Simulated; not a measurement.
# Tl: trial inputs, part 2 of 2

The task: vary one input for Tl at random, run each variation, and where one fails, undo its changes one group at a time.

DFT PBE, scalar-relativistic, plane waves, PAW for the reference; the trials change it, as their inputs show. The steps go on from the part before.

These settings were drawn at random to show what each does; none of the numbers is a converged property of the crystal.

The input of step 2, to which the differences refer:

```yaml
crystal:
  lattice:
    - [1.7810518452, 1.0282907623, 8.2404167867]
    - [-1.7810518452, 1.0282907623, 8.2404167867]
    - [0.0, -2.0565815246, 8.2404167867]
  atoms:
    - { symbol: Tl, position: [0.0, 0.0, 0.0] }
    - { symbol: Tl, position: [0.22094066, 0.22094066, 0.22094066] }
    - { symbol: Tl, position: [0.77905934, 0.77905934, 0.77905934] }
basis:
  ecutwfc: 420
kpoints:
  mp_grid: { grid: [6, 6, 6] }
hamiltonian:
  xc: pbe
scf:
  occupations: { method: gaussian, width: 0.1 }
output:
  forces: true
  stress: true
  eigenvalues: true
```

### 7 Trial 3, with the symmetry keys set back

Contents of input.yaml:

```yaml
crystal:
  lattice:
    - [1.7810518452, 1.0282907623, 8.2404167867]
    - [-1.7810518452, 1.0282907623, 8.2404167867]
    - [0.0, -2.0565815246, 8.2404167867]
  atoms:
    - { symbol: Tl, position: [0.0, 0.0, 0.0] }
    - { symbol: Tl, position: [0.22094066, 0.22094066, 0.22094066] }
    - { symbol: Tl, position: [0.77905934, 0.77905934, 0.77905934] }
basis:
  ecutwfc: 120.0
kpoints:
  mp_grid: { grid: [6, 6, 6] }
hamiltonian:
  xc: pbe
scf:
  occupations: { method: methfessel_paxton }
  mixing: { algorithm: msr1, ndim: 2 }
  initial_density: { chi_scale: 0, normalization: atom }
  max_iter: 53
output:
  forces: true
  stress: true
  eigenvalues: true
```

Started as:

```
dft run input.yaml --threads 1 --pin off --max-ram 1331MiB --backend cpu --events-out ev --progress --plain --runs-dir out
```

What it wrote:

```text
Warning: basis.ecutwfc = 120 eV is below the records' recommended 420 eV, and the density's cutoff is lower with it unless basis.ecutrho_ratio is high enough to keep the records' density cutoff: compare with a run at a higher cutoff
Warning: RAYON_NUM_THREADS=1 ignored (pool sized by the plan → 1); use --threads N
basis.fft_grid_basis auto: the FFT boxes are laid along the combinations [[1, 0, -1], [0, 1, -1], [0, 0, 1]] of the cell's own vectors, 3.562, 3.562 and 8.493 Å long. The dense box has 15×15×32 points. Along the cell's own vectors, as sized, it would have 32×32×32, 4.55 times as many. Of the 12 symmetry operations that the crystal satisfies within crystal.symmetry.tolerance (time reversal apart; of a slab, those that keep its plane) the dense box along the cell's own vectors carries 12, and the one as laid loses 8 of those. basis.fft_grid_basis: typed keeps the cell's own vectors: state it where this run's energies or levels are differenced outside the engine with another run's, or held beside a run that keeps those vectors.
Engine: dft, x86_64-unknown-linux-gnu
Pseudopotentials: kind: paw
Pseudopotential: Tl, paw, valence charge 13, recommended cutoff 420 eV (normal), Tl.paw
Functional definition: PBE
  parameter kappa = 0.804
  parameter beta = 0.06672455060314922
  exchange = pbe_x(kappa = kappa, mu = beta*pi^2/3)
  correlation = pbe_c(beta = beta)
Crystal: 3 atoms, lattice volume = 90.551 Å³
Basis set: ecut = 120 eV, 273 PW (Γ), FFT grids on a1−a3, a2−a3, a3, exchange–correlation on 30×30×64 points (8 copies of the dense FFT grid, shifted against one another)
Bands: 24, of which v1, the nominal top of the filled ones, is band 20 counted from 1 (19 counted from 0)
Symmetry: 12 space group operations
Space group: R-3m (ITA 166), of the structure as read, at distance tolerance 4.5e-5 Å
k-points: 32 of 216
Non-local potential: Tl, projectors of the file, l = 0: 2, l = 1: 2, l = 2: 2, l = 3: 1
PAW form: soft (Blöchl's): semilocal exchange-correlation on the pseudo side does not see the compensation charge
PAW one-centre angular grid: Tl, 590 points (default); XC on 64 Gauss nodes
Initial density: superposition of atomic densities (neutral atoms: chi_scale 0, normalization atom)
Initial wavefunctions: pseudopotential atomic-orbital guess
Functional: x = pbe(κ = 0.804, μ = 0.2195149727645171), c = pbe(β = 0.06672455060314922)
SCF iter   1: F=—  HF=-34206.178427 eV  |F-HF|=—  |Δ(HF+E_count)|=         —  Δρ=3.29e-1  dr2=8.32e1  ethr=3.10e-3  ⟨swp⟩=5.3  Hψ=3039  notcnv=0
preconditioner: auto → Resta (q_TF=auto, 2.371 Å⁻¹)  ε∞=6.2  [insulator: Δε(μ)=0.154 eV  Ē_g=10.728 eV  σ=0.100 eV  W_gap=0.92  n_scr=24 (ndim 2)  ℏωp=24.4 eV  f_vac=0.000  D(μ)=0.68/eV (n_scr^D=2)  ε∞_Penn≈6.2]
SCF iter   2: F=—  HF=-34172.199714 eV  |F-HF|=—  |Δ(HF+E_count)|=    3.40e1  S|Δr|=    0.00e0  Δρ=1.66e-1  dr2=1.91e1  ethr=3.10e-3  ⟨swp⟩=3.0  Hψ=1953  notcnv=0  defer=17
preconditioner: auto → Kerker (q_TF=auto, 2.371 Å⁻¹)  [metal: Δε(μ)=0.024 eV  Ē_g=13.142 eV  σ=0.100 eV  W_gap=0.20  n_scr=24 (ndim 2)  ℏωp=24.4 eV  f_vac=0.000  D(μ)=2.09/eV (n_scr^D=4)]
SCF iter   3: F=—  HF=-34161.315490 eV  |F-HF|=—  |Δ(HF+E_count)|=    1.09e1  S|Δr|=    0.00e0  Δρ=1.14e-2  dr2=5.68e-2  ethr=3.10e-3  ⟨swp⟩=3.0  Hψ=1930  notcnv=0  defer=17
SCF iter   4: F=—  HF=-34161.369871 eV  |F-HF|=—  |Δ(HF+E_count)|=   5.44e-2  S|Δr|=    0.00e0  Δρ=1.52e-3  dr2=1.92e-3  ethr=1.46e-4  ⟨swp⟩=2.1  Hψ=1780  notcnv=0  defer=15
SCF iter   5: F=—  HF=-34161.375008 eV  |F-HF|=—  |Δ(HF+E_count)|=   5.14e-3  S|Δr|=    0.00e0  Δρ=5.98e-4  dr2=4.38e-4  ethr=4.92e-6  ⟨swp⟩=2.3  Hψ=1054  notcnv=0  defer=15
SCF iter   6: F=—  HF=-34161.374834 eV  |F-HF|=—  |Δ(HF+E_count)|=   1.74e-4  S|Δr|=    0.00e0  Δρ=1.54e-4  dr2=3.55e-5  ethr=1.12e-6  ⟨swp⟩=3.0  Hψ=1479  notcnv=0  defer=15
SCF iter   7: F=—  HF=-34161.374319 eV  |F-HF|=—  |Δ(HF+E_count)|=   5.15e-4  S|Δr|=    0.00e0  Δρ=5.18e-5  dr2=5.11e-6  ethr=9.10e-8  ⟨swp⟩=2.0  Hψ=896  notcnv=0  defer=15
SCF iter   8: F=—  HF=-34161.374318 eV  |F-HF|=—  |Δ(HF+E_count)|=   4.87e-7  S|Δr|=    0.00e0  Δρ=1.08e-5  dr2=2.62e-7  ethr=1.31e-8  ⟨swp⟩=2.8  Hψ=1339  notcnv=0  defer=15
SCF iter   9: F=-34161.374318 eV  HF=-34161.374318 eV  |F-HF|=1.45e-8  |Δ(HF+E_count)|=  1.96e-10  S|Δr|=    0.00e0  Δρ=3.92e-6  dr2=4.10e-8  ethr=2.56e-10  ⟨swp⟩=5.7  Hψ=2639  notcnv=0
SCF 1 converged in 9 iterations: F = -34161.374318 eV  dr2 = 4.10e-8
SCF converged after 9 iterations
Stability not checked: this state was not tested for a lower state beside it, because cold or Methfessel-Paxton smearing, or corrected tetrahedra, fill the levels in a way that the test cannot read (fill_not_monotonic; see scf.lower_state_search)
Free energy (F): -34161.374318 eV
Harris-Foulkes:  -34161.374318 eV  (|F-HF|=1.45e-8)
Internal energy: -34161.371853 eV  (E = F + TS)
E sigma→0 (E₀):  -34161.373702 eV
Entropy (-TS):   -0.002465 eV (-0.822 meV/atom)
Fermi energy:    10.589742 eV
--- Per-component energies (eV) ---
  E_band       = -79.900473
  E_kinetic    = 1028.339324
  E_local      = -2282.671518  (includes V_loc(G=0)·N_el)
  E_nonlocal   = 769.792885
  E_hartree    = 739.844724
  E_xc         = -723.875638
  E_vxc        = -475.437125  (∫ρ·V_xc dr)
  E_paw        = -30309.176437  (= ΣΔE_a)
  E_vpaw       = -599.665833  (= ΣTr[D̂ρ^β])
  E_aug_tail   = 0.049663  (compensation charges beyond the density's cutoff)
  E_ewald      = -3383.674856
  E_smearing   = -0.002465  (= −TS)
  E_closure    = 0.000000  (closes the sum)
  Σ components = -34161.374318   (vs F -34161.374318, Δ=0.00e0)
--- Forces (eV/Å), atoms counted from 1 ---
  atom   1  Tl     0.00000000     0.00000000     0.00000000
  atom   2  Tl    -0.00000000    -0.00000000    -0.13091785
  atom   3  Tl     0.00000000     0.00000000     0.13091785
  max |Σ_I F_I| component: 1.16e-18 eV/Å
--- Stress (GPa, compression-positive) ---
      -20.145703       0.000000      -0.000000
        0.000000     -20.145703      -0.000000
       -0.000000      -0.000000     -18.494489
  P = ⅓ Tr σ = -19.5953 GPa (-195.953 kbar)
--- Band table (eV; the first three rows and the last of 32) ---
  k-point 0: bands = ["-5.2116", "-5.2116", "-5.1965", "-5.0806", "-4.2633", "-4.2633", "-4.0069", "-4.0069", "-3.8814", "-3.4753", "-3.4753", "-3.2257", "-3.2257", "-2.9962", "-2.9962", "-1.0861", "1.1063", "1.2442", "11.2444", "11.2962", "18.7538", "18.7538", "19.0146", "19.0146"]
  k-point 1: bands = ["-5.0325", "-4.8105", "-4.6102", "-4.2792", "-4.1941", "-3.8395", "-3.8052", "-3.5574", "-3.5317", "-3.3937", "-3.1960", "-3.1047", "-3.0445", "-2.9177", "-2.5861", "-0.6015", "1.3272", "1.7571", "11.0320", "11.8497", "15.0383", "15.8925", "16.9766", "17.3970"]
  k-point 2: bands = ["-5.3026", "-5.0781", "-4.7657", "-4.5197", "-4.3388", "-4.3258", "-4.1678", "-4.1609", "-4.1209", "-3.6842", "-3.6345", "-3.6170", "-3.2465", "-2.9259", "-2.5035", "0.6985", "2.1911", "2.7039", "9.8641", "10.5843", "12.3674", "13.5210", "15.3407", "15.8502"]
  k-point 31: bands = ["-5.1184", "-5.1184", "-5.0283", "-4.4836", "-4.3940", "-4.3940", "-4.3615", "-4.3285", "-4.3285", "-3.9943", "-3.9943", "-3.5703", "-3.5703", "-3.2399", "-3.2399", "-0.5902", "-0.4188", "2.6808", "8.5861", "16.5697", "16.7266", "18.3638", "18.3638", "19.7167"]
```

Run time: 3 s. Hardware: 1 thread of an x86-64 CPU, shared host; peak memory 0.26 GiB.

The run converges in 9 SCF iterations on 32 irreducible k-points: energy 57.03 eV per atom above the reference, pressure -19.60 GPa, largest force 0.131 eV/Å, no gap on the mesh. It warns that the cutoff lies under the recommended one.

### 8 Trial 4

Changes to input.yaml since step 2:

```diff
@@ -12,7 +12,11 @@
 kpoints:
-  mp_grid: { grid: [6, 6, 6] }
+  mp_grid: { grid: [3, 3, 3] }
+  band_path: { path: [VBM, CBM], npoints: 5 }
 hamiltonian:
-  xc: pbe
+  xc: pbesol
 scf:
-  occupations: { method: gaussian, width: 0.1 }
+  occupations: { method: gaussian }
+  mixing: { beta: 0.057 }
+  initial_density: { chi_scale: 0, normalization: atom }
+  max_iter: 77
 output:
```

Started as:

```
dft run input.yaml --threads 1 --pin off --max-ram 1331MiB --backend cpu --events-out ev --progress --plain --runs-dir out
```

What it wrote:

```text
Warning: RAYON_NUM_THREADS=1 ignored (pool sized by the plan → 1); use --threads N
basis.fft_grid_basis auto: the FFT boxes are laid along the combinations [[1, 0, -1], [0, 1, -1], [0, 0, 1]] of the cell's own vectors, 3.562, 3.562 and 8.493 Å long. The dense box has 24×24×60 points. Along the cell's own vectors, as sized, it would have 60×60×60, 6.25 times as many. Of the 12 symmetry operations that the crystal satisfies within crystal.symmetry.tolerance (time reversal apart; of a slab, those that keep its plane) the dense box along the cell's own vectors carries 12, and the one as laid loses 8 of those. basis.fft_grid_basis: typed keeps the cell's own vectors: state it where this run's energies or levels are differenced outside the engine with another run's, or held beside a run that keeps those vectors.
Engine: dft, x86_64-unknown-linux-gnu
Pseudopotentials: kind: paw
Pseudopotential: Tl, paw, valence charge 13, recommended cutoff 420 eV (normal), Tl.paw
Functional definition: PBEsol
  exchange = pbesol_x
  correlation = pbesol_c
Crystal: 3 atoms, lattice volume = 90.551 Å³
Basis set: ecut = 420 eV, 1773 PW (Γ), FFT grids on a1−a3, a2−a3, a3, exchange–correlation on 48×48×120 points (8 copies of the dense FFT grid, shifted against one another)
Bands: 24, of which v1, the nominal top of the filled ones, is band 20 counted from 1 (19 counted from 0)
Symmetry: 12 space group operations
Space group: R-3m (ITA 166), of the structure as read, at distance tolerance 4.5e-5 Å
k-points: 6 of 27
Non-local potential: Tl, projectors of the file, l = 0: 2, l = 1: 2, l = 2: 2, l = 3: 1
PAW form: soft (Blöchl's): semilocal exchange-correlation on the pseudo side does not see the compensation charge
PAW frozen core: Tl, regenerated for the run's functional, and the local potential with it (the file was generated under x = pbe(κ = 0.804, μ = 0.2195149727645171), c = pbe(β = 0.06672455060314922))
PAW one-centre angular grid: Tl, 590 points (default); XC on 64 Gauss nodes
Initial density: superposition of atomic densities (neutral atoms: chi_scale 0, normalization atom)
Initial wavefunctions: pseudopotential atomic-orbital guess
Functional: x = pbesol(κ = 0.804, μ = 0.12345679012345678), c = pbesol(β = 0.046)
SCF iter   1: F=—  HF=-33886.336501 eV  |F-HF|=—  |Δ(HF+E_count)|=         —  Δρ=1.41e-2  dr2=2.90e-1  ethr=3.10e-3  ⟨swp⟩=5.7  Hψ=609  notcnv=0
preconditioner: auto → Resta (q_TF=auto, 2.371 Å⁻¹)  ε∞=4.8  [insulator: Δε(μ)=0.220 eV  Ē_g=12.446 eV  σ=0.100 eV  W_gap=0.64  n_scr=24 (ndim 8)  ℏωp=24.4 eV  f_vac=0.000  D(μ)=4.33/eV (n_scr^D=42)  ε∞_Penn≈4.8]
SCF iter   2: F=—  HF=-33886.319211 eV  |F-HF|=—  |Δ(HF+E_count)|=   1.73e-2  Δρ=1.31e-2  dr2=2.50e-1  ethr=7.43e-4  ⟨swp⟩=1.2  Hψ=193  notcnv=0
SCF iter   3: F=—  HF=-33886.227604 eV  |F-HF|=—  |Δ(HF+E_count)|=   9.16e-2  Δρ=3.26e-3  dr2=8.91e-3  ethr=6.41e-4  ⟨swp⟩=2.0  Hψ=282  notcnv=0  defer=2
SCF iter   4: F=—  HF=-33886.226823 eV  |F-HF|=—  |Δ(HF+E_count)|=   7.80e-4  Δρ=1.32e-3  dr2=1.26e-3  ethr=2.29e-5  ⟨swp⟩=1.5  Hψ=190  notcnv=0  defer=2
SCF iter   5: F=—  HF=-33886.226810 eV  |F-HF|=—  |Δ(HF+E_count)|=   1.29e-5  Δρ=1.51e-4  dr2=3.47e-5  ethr=3.24e-6  ⟨swp⟩=2.0  Hψ=257  notcnv=0  defer=2
SCF iter   6: F=—  HF=-33886.226813 eV  |F-HF|=—  |Δ(HF+E_count)|=   2.97e-6  Δρ=6.54e-5  dr2=2.46e-5  ethr=8.89e-8  ⟨swp⟩=1.8  Hψ=160  notcnv=0  defer=3
SCF iter   7: F=—  HF=-33886.226812 eV  |F-HF|=—  |Δ(HF+E_count)|=   1.50e-6  Δρ=1.64e-5  dr2=5.48e-7  ethr=6.30e-8  ⟨swp⟩=1.7  Hψ=149  notcnv=0  defer=3
SCF iter   8: F=-33886.226812 eV  HF=-33886.226812 eV  |F-HF|=2.94e-9  |Δ(HF+E_count)|=   3.57e-8  Δρ=4.63e-6  dr2=2.34e-8  ethr=2.56e-10  ⟨swp⟩=6.3  Hψ=631  notcnv=0
SCF 1 converged in 8 iterations: F = -33886.226812 eV  dr2 = 2.34e-8
NSCF: frozen V_eff on 32 k-points
NSCF: frozen V_eff on 32 k-points
NSCF: frozen V_eff on 32 k-points
NSCF: frozen V_eff on 32 k-points
NSCF: frozen V_eff on 32 k-points
NSCF: frozen V_eff on 8 k-points
NSCF: frozen V_eff on 4 k-points
NSCF: frozen V_eff on 17 k-points
NSCF: frozen V_eff on 9 k-points
NSCF: frozen V_eff on 5 k-points
NSCF: frozen V_eff on 13 k-points
NSCF: frozen V_eff on 13 k-points
NSCF: frozen V_eff on 6 k-points
NSCF: frozen V_eff on 14 k-points
NSCF: frozen V_eff on 8 k-points
NSCF: frozen V_eff on 2 k-points
NSCF: frozen V_eff on 10 k-points
NSCF: frozen V_eff on 12 k-points
NSCF: frozen V_eff on 17 k-points
NSCF: frozen V_eff on 7 k-points
NSCF: frozen V_eff on 9 k-points
NSCF: frozen V_eff on 2 k-points
WARN: the band path's VBM lies 8.284 eV over its CBM: any gap on the run's own k-points comes from their sampling
NSCF: frozen V_eff on 6 k-points
SCF converged after 8 iterations
Free energy (F): -33886.226812 eV
Harris-Foulkes:  -33886.226812 eV  (|F-HF|=2.94e-9)
Internal energy: -33886.205179 eV  (E = F + TS)
E sigma→0 (E₀):  -33886.215996 eV
Entropy (-TS):   -0.021633 eV (-7.211 meV/atom)
Fermi energy:    9.349676 eV
--- Per-component energies (eV) ---
  E_band       = -7.915971
  E_kinetic    = 1000.322620
  E_local      = -2725.682615  (includes V_loc(G=0)·N_el)
  E_nonlocal   = 957.588208
  E_hartree    = 1003.402055
  E_xc         = -685.444055
  E_vxc        = -425.439287  (∫ρ·V_xc dr)
  E_paw        = -30052.831432  (= ΣΔE_a)
  E_vpaw       = -821.507397  (= ΣTr[D̂ρ^β])
  E_aug_tail   = 0.000101  (compensation charges beyond the density's cutoff)
  E_ewald      = -3383.674856
  E_core_change = 0.114795  (= ΣΔE_core)
  E_smearing   = -0.021633  (= −TS)
  E_closure    = -0.000000  (closes the sum)
  Σ components = -33886.226812   (vs F -33886.226812, Δ=0.00e0)
--- Forces (eV/Å), atoms counted from 1 ---
  atom   1  Tl     0.00000000     0.00000000     0.00000000
  atom   2  Tl     0.00000000    -0.00000000    -0.02899925
  atom   3  Tl     0.00000000     0.00000000     0.02899925
  max |Σ_I F_I| component: 9.25e-18 eV/Å
--- Stress (GPa, compression-positive) ---
        2.641707       0.000000      -0.000000
        0.000000       2.641707      -0.000000
       -0.000000      -0.000000      -7.679649
  P = ⅓ Tr σ = -0.7987 GPa (-7.987 kbar)
--- Band table (eV; the first three rows and the last of 6) ---
  k-point 0: bands = ["-2.1054", "-2.0954", "-2.0489", "-2.0489", "-1.9635", "-1.9635", "-1.9535", "-1.9535", "-1.9326", "-1.8559", "-1.8559", "-1.6102", "-1.6102", "-1.5940", "-1.5940", "-0.2371", "2.2316", "2.4046", "10.4767", "10.5612", "17.1154", "17.1154", "17.1805", "17.1805"]
  k-point 1: bands = ["-2.2155", "-2.1728", "-2.1085", "-2.0477", "-2.0203", "-2.0044", "-1.8885", "-1.7557", "-1.7381", "-1.7158", "-1.6936", "-1.6678", "-1.5981", "-1.5838", "-1.5654", "1.7784", "3.6609", "4.5528", "8.7217", "9.7531", "11.4255", "12.2394", "13.6573", "14.1573"]
  k-point 2: bands = ["-2.2414", "-2.1435", "-2.0905", "-2.0712", "-1.9683", "-1.9604", "-1.9325", "-1.8620", "-1.7402", "-1.7113", "-1.6762", "-1.6474", "-1.6379", "-1.5853", "-1.5071", "1.8654", "3.2167", "5.0862", "8.8082", "9.2973", "10.9909", "12.6536", "13.5890", "14.5439"]
  k-point 5: bands = ["-2.2311", "-2.1611", "-2.1296", "-2.0481", "-2.0000", "-1.9761", "-1.8404", "-1.8290", "-1.8163", "-1.7248", "-1.6702", "-1.6257", "-1.6153", "-1.5948", "-1.5073", "2.2336", "2.5155", "5.6131", "9.1509", "9.3231", "10.5262", "11.2706", "13.6925", "15.3145"]
```

Run time: 28 s. Hardware: 1 thread of an x86-64 CPU, shared host; peak memory 0.3 GiB.

The run converges in 8 SCF iterations on 6 irreducible k-points: pressure -0.80 GPa, largest force 0.029 eV/Å, no gap on the mesh.

### 9 Results

The summary covers parts 1 to 2.

```
trial                                                                             keys drawn  first outcome           set back  last run, energy against the reference (per atom)  its CPU time
    1  the structure, the wavefunction cutoff, the SCF limits, the k-points, the occupations      converged               none                                            824 meV         1.9 s
    2           the SCF limits, the k-points, the mixing, the occupations, the spin settings        refused         the mixing                                            266 meV         3.2 s
    3                the wavefunction cutoff, the mixing, the occupations, the symmetry keys        refused  the symmetry keys                                           57.03 eV         2.3 s
    4                    the k-points, the mixing, the occupations, the task, the functional      converged               none                                                n/a          23 s
```

Of the 4 drawn inputs in this table 2 converged at once. Energies (at zero smearing) are compared only where functional, U, dispersion, potentials, charge, fields and number of atoms are the reference's. Settings here are deliberately varied, not converged.
